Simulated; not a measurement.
# C₂Cl₂N₂Si: a spread of methods and bases, part 2 of 2

Gaussian basis; the settings change from run to run. Earlier steps stand in the parts before.

## (7) HSE06/6-31++G**

Options: a point charge of 2.00 e beside it, D3(BJ) with three-body dispersion, high accuracy.

in.yaml reads:

```yaml
crystal:
  periodic: [false, false, false]
  atoms:
    - {symbol: N, position_ang: [-1.734354, 0.703946, 1.957345]}
    - {symbol: C, position_ang: [-0.961764, 0.560133, 1.116167]}
    - {symbol: Si, position_ang: [0.269449, 0.346890, -0.219752]}
    - {symbol: Cl, position_ang: [-0.341008, 1.355978, -1.845461]}
    - {symbol: Cl, position_ang: [2.066122, 0.959204, 0.436673]}
    - {symbol: C, position_ang: [0.351863, -1.436809, -0.616822]}
    - {symbol: N, position_ang: [0.410991, -2.557343, -0.873850]}
basis:
  gaussian: {orbitals: "6-31++G**", point_charges: [{charge: 2.00, position_ang: [5.229, -0.083, -0.496]}]}
hamiltonian: {xc: {name: HSE06}, dispersion: d3bjatm}
accuracy: high
output: {forces: true}
```

The run is started by

```bash
> dft run in.yaml --threads 4 --pin off --events-out ev --progress --plain --max-ram 10444MiB
```

Log, cut to the lines that bear on the results:

```text
Functional definition: HSE06
  name "HSE06"
  cite "Heyd, Scuseria & Ernzerhof, J. Chem. Phys. 118, 8207 (2003) doi:10.1063/1.1564060"
  cite "Krukau, Vydrov, Izmaylov & Scuseria, J. Chem. Phys. 125, 224106 (2006) doi:10.1063/1.2404663"
  cite "Heyd & Scuseria, J. Chem. Phys. 120, 7274 (2004) doi:10.1063/1.1668634"
  cite "Ernzerhof & Perdew, J. Chem. Phys. 109, 3313 (1998) doi:10.1063/1.476928"
  cite "Perdew, Burke & Ernzerhof, Phys. Rev. Lett. 77, 3865 (1996) doi:10.1103/PhysRevLett.77.3865"
  parent pbe
[...]
  # The whole range is PBE's own exchange, as in plane waves. The composition of these papers is wPBEh.
[...]
2837 factors; integrals over basis functions are off by at most 3.3e-9 eV
159 factors; integrals over basis functions are off by at most 1.5e-9 eV
[...]
mean field -37959.46797430 eV, -1394.9847182040 hartree, gradient 8.1e-8 eV, S^2 0.000000; 0 other end points of the search recorded, 0 dependent functions left out
[...]
reference -37959.46798000 eV, -1394.9847184134 hartree; 37, 37 occupied and 108, 108 virtual orbitals, 2837 factors
Total energy: -37959.68136723 eV, -1394.9925602497 hartree
Atom 0 at    -1.734354     0.703946     1.957345 Å, force    -1.022197     0.165633     1.064598 eV/Å
Atom 1 at    -0.961764     0.560133     1.116167 Å, force     1.599640    -0.060284    -1.133102 eV/Å
Atom 2 at     0.269449     0.346890    -0.219752 Å, force    -3.072027    -0.651264    -0.744326 eV/Å
Atom 3 at    -0.341008     1.355978    -1.845461 Å, force     0.340428     0.020434     0.107310 eV/Å
Atom 4 at     2.066122     0.959204     0.436673 Å, force     2.475905     0.163824     0.402229 eV/Å
Atom 5 at     0.351863    -1.436809    -0.616822 Å, force     0.301578     1.525469     0.408478 eV/Å
Atom 6 at     0.410991    -2.557343    -0.873850 Å, force     0.167114    -1.406037    -0.319984 eV/Å
Dipole moment:    -0.757465     0.390241    -0.180930 e Å
```

Wall time 8 s (4 threads of Arm Neoverse V2, shared host); peak memory 0.77 GiB.

Largest force 3.227 eV/Å, dipole 4.18 D.

## (8) wPBEh/def2-TZVP

in.yaml, as its differences from that of step 7:

```diff
@@ -11,5 +11,4 @@
 basis:
-  gaussian: {orbitals: "6-31++G**", point_charges: [{charge: 2.00, position_ang: [5.229, -0.083, -0.496]}]}
-hamiltonian: {xc: {name: HSE06}, dispersion: d3bjatm}
-accuracy: high
+  gaussian: {orbitals: def2-TZVP}
+hamiltonian: {xc: {name: wPBEh}}
 output: {forces: true}
```

Same command.

Log, cut to the lines that bear on the results:

```text
Functional definition: wPBEh
  name "wPBEh"
  cite "Heyd, Scuseria & Ernzerhof, J. Chem. Phys. 118, 8207 (2003) doi:10.1063/1.1564060"
  cite "Krukau, Vydrov, Izmaylov & Scuseria, J. Chem. Phys. 125, 224106 (2006) doi:10.1063/1.2404663"
  cite "Heyd & Scuseria, J. Chem. Phys. 120, 7274 (2004) doi:10.1063/1.1668634"
  cite "Ernzerhof & Perdew, J. Chem. Phys. 109, 3313 (1998) doi:10.1063/1.476928"
  cite "Perdew, Burke & Ernzerhof, Phys. Rev. Lett. 77, 3865 (1996) doi:10.1103/PhysRevLett.77.3865"
  parent pbe
[...]
1474 factors; their error is unknown
90 factors; integrals over basis functions are off by at most 3.0e-7 eV
[...]
mean field -37966.04048332 eV, -1395.2262534554 hartree, gradient 5.3e-5 eV, S^2 0.000000; 0 other end points of the search recorded, 0 dependent functions left out
[...]
reference -37966.04052257 eV, -1395.2262548979 hartree; 37, 37 occupied and 198, 198 virtual orbitals, 1474 factors
Total energy: -37966.04052257 eV, -1395.2262548979 hartree
Atom 0 at    -1.734354     0.703946     1.957345 Å, force     0.014116    -0.003504    -0.016582 eV/Å
Atom 1 at    -0.961764     0.560133     1.116167 Å, force    -0.029862     0.007919     0.034522 eV/Å
Atom 2 at     0.269449     0.346890    -0.219752 Å, force    -0.015073    -0.020023     0.011858 eV/Å
Atom 3 at    -0.341008     1.355978    -1.845461 Å, force    -0.011515     0.023717    -0.035953 eV/Å
Atom 4 at     2.066122     0.959204     0.436673 Å, force     0.039830     0.015155     0.012682 eV/Å
Atom 5 at     0.351863    -1.436809    -0.616822 Å, force     0.004626    -0.044343    -0.012245 eV/Å
Atom 6 at     0.410991    -2.557343    -0.873850 Å, force    -0.002121     0.021080     0.005718 eV/Å
Dipole moment:     0.317861     0.434875    -0.260028 e Å
```

Run time: 4.2 s. Hardware: 4 threads of Arm Neoverse V2, shared host; peak memory 0.77 GiB.

Largest force 0.046 eV/Å, dipole 2.87 D.

## (9) BHLYP/aug-cc-pVTZ

This run has atoms shaken by 0.08 Å, density fitting with def2-universal-jkfit, D3(BJ) dispersion, high accuracy.

in.yaml reads:

```yaml
crystal:
  periodic: [false, false, false]
  atoms:
    - {symbol: N, position_ang: [-1.806297, 0.856302, 1.988313]}
    - {symbol: C, position_ang: [-0.963916, 0.632916, 1.143713]}
    - {symbol: Si, position_ang: [0.318257, 0.516923, -0.193657]}
    - {symbol: Cl, position_ang: [-0.355309, 1.358247, -1.821927]}
    - {symbol: Cl, position_ang: [2.055167, 0.833695, 0.358983]}
    - {symbol: C, position_ang: [0.386736, -1.480309, -0.533921]}
    - {symbol: N, position_ang: [0.495501, -2.446366, -0.758446]}
basis:
  gaussian: {orbitals: aug-cc-pVTZ, fitting: {mean_field: def2-universal-jkfit}}
hamiltonian: {xc: {name: BHLYP}, dispersion: d3bj}
accuracy: high
output: {forces: true}
```

Launched as before.

Log, cut to the lines that bear on the results:

```text
Functional definition: BHLYP
  name "BHLYP"
  cite "Becke, J. Chem. Phys. 98, 1372 (1993) doi:10.1063/1.464304"
  cite "Becke, Phys. Rev. A 38, 3098 (1988) doi:10.1103/PhysRevA.38.3098"
  cite "Lee, Yang & Parr, Phys. Rev. B 37, 785 (1988) doi:10.1103/PhysRevB.37.785"
[...]
688 factors; integrals over basis functions are off by at most 4.3e-1 eV
[...]
mean field -37976.13211500 eV, -1395.5971140795 hartree, gradient 2.7e-8 eV, S^2 0.000000; 0 other end points of the search recorded, 0 dependent functions left out
[...]
reference -37976.13214748 eV, -1395.5971152731 hartree; 37, 37 occupied and 297, 297 virtual orbitals, 688 factors
Total energy: -37976.56055858 eV, -1395.6128590905 hartree
Atom 0 at    -1.806297     0.856302     1.988313 Å, force     5.534116    -1.583788    -5.526704 eV/Å
Atom 1 at    -0.963916     0.632916     1.143713 Å, force    -5.102026     1.943628     5.213391 eV/Å
Atom 2 at     0.318257     0.516923    -0.193657 Å, force    -4.294052    -5.081045    -0.395570 eV/Å
Atom 3 at    -0.355309     1.358247    -1.821927 Å, force    -0.337269     0.782679    -1.011545 eV/Å
Atom 4 at     2.055167     0.833695     0.358983 Å, force     4.498978     1.471888     1.517037 eV/Å
Atom 5 at     0.386736    -1.480309    -0.533921 Å, force    -3.522935    31.505351     6.839462 eV/Å
Atom 6 at     0.495501    -2.446366    -0.758446 Å, force     3.223188   -29.038713    -6.636072 eV/Å
Dipole moment:     0.449932     0.777776    -0.242502 e Å
```

Wall time 9.5 s (4 threads of Arm Neoverse V2, shared host); peak memory 0.77 GiB.

Largest force 32.431 eV/Å, dipole 4.47 D.

## (10) B97/aug-pcseg-2

Options: a point charge of 1.00 e beside it, the search for lower states set to light.

in.yaml reads:

```yaml
crystal:
  periodic: [false, false, false]
  atoms:
    - {symbol: N, position_ang: [-1.734354, 0.703946, 1.957345]}
    - {symbol: C, position_ang: [-0.961764, 0.560133, 1.116167]}
    - {symbol: Si, position_ang: [0.269449, 0.346890, -0.219752]}
    - {symbol: Cl, position_ang: [-0.341008, 1.355978, -1.845461]}
    - {symbol: Cl, position_ang: [2.066122, 0.959204, 0.436673]}
    - {symbol: C, position_ang: [0.351863, -1.436809, -0.616822]}
    - {symbol: N, position_ang: [0.410991, -2.557343, -0.873850]}
basis:
  gaussian: {orbitals: aug-pcseg-2, point_charges: [{charge: 1.00, position_ang: [4.792, -0.349, 0.529]}]}
hamiltonian: {xc: {name: B97}}
scf: {lower_state_search: light}
```

Launched as before.

Log, cut to the lines that bear on the results:

```text
Functional definition: B97
  name "B97"
  cite "Becke, J. Chem. Phys. 107, 8554 (1997) doi:10.1063/1.475007"
[...]
      + integral(e_c_pw_opposite_spin*poly(b97_u_opposite, cos0, cos1, cos2))
1770 factors; their error is unknown
[...]
mean field -37976.24665080 eV, -1395.6013231925 hartree, gradient 6.7e-5 eV, S^2 0.000000; 0 other end points of the search recorded, 0 dependent functions left out
reference -37976.24669866 eV, -1395.6013249512 hartree; 37, 37 occupied and 297, 297 virtual orbitals, 1770 factors
Total energy: -37976.24669866 eV, -1395.6013249512 hartree
```

Wall time 10 s (4 threads of Arm Neoverse V2, shared host); peak memory 1.1 GiB.

## (11) The runs in one table

| level | charge | multiplicity | geometry | functions | energy (eV) | time |
| --- | --- | --- | --- | --- | --- | --- |
| wB97/aug-cc-pVTZ | 0 | 1 | relaxed | 334 | -37980.582 | 46 s |
| revPBE/aug-cc-pVDZ | -1 | 2 | shaken | 173 | -37973.182 | 20 s |
| revPBE0/cc-pVTZ | 1 | 2 | relaxed | 222 | -37961.403 | 72 s |
| wB97X/aug-pcseg-2 | 0 | 1 | shaken | 334 | -37980.298 | 17 s |
| PBE0-DH/pcseg-2 | 0 | 3 | shaken | 222 | -37957.274 | 8.5 s |
| HSE06/6-31++G** | 0 | 1 | relaxed, point charge | 145 | -37959.681 | 8 s |
| wPBEh/def2-TZVP | 0 | 1 | relaxed | 235 | -37966.041 | 4.2 s |
| BHLYP/aug-cc-pVTZ | 0 | 1 | shaken | 334 | -37976.561 | 9.5 s |
| B97/aug-pcseg-2 | 0 | 1 | relaxed, point charge | 334 | -37976.247 | 10 s |

## (12) Summary of results

The summary covers parts 1 to 2.

```
                                         quantity                   value
                                             runs                       9
                                         quickest  wPBEh/def2-TZVP, 4.2 s
                                          slowest   revPBE0/cc-pVTZ, 72 s
spread of total energies, same state and geometry                 14.5 eV
```

**Reading.** revPBE0/cc-pVTZ took 17 times as long as wPBEh/def2-TZVP. The jobs differ in tasks and options as well as level. The totals spread over 15 eV; they can't be compared across methods or bases. At the PBE0-D4/def2-TZVP geometry and in the same state, runs without warnings or point charges leave forces up to 0.05 eV/Å (wPBEh/def2-TZVP), against 32.4 eV/Å where the atoms were moved.
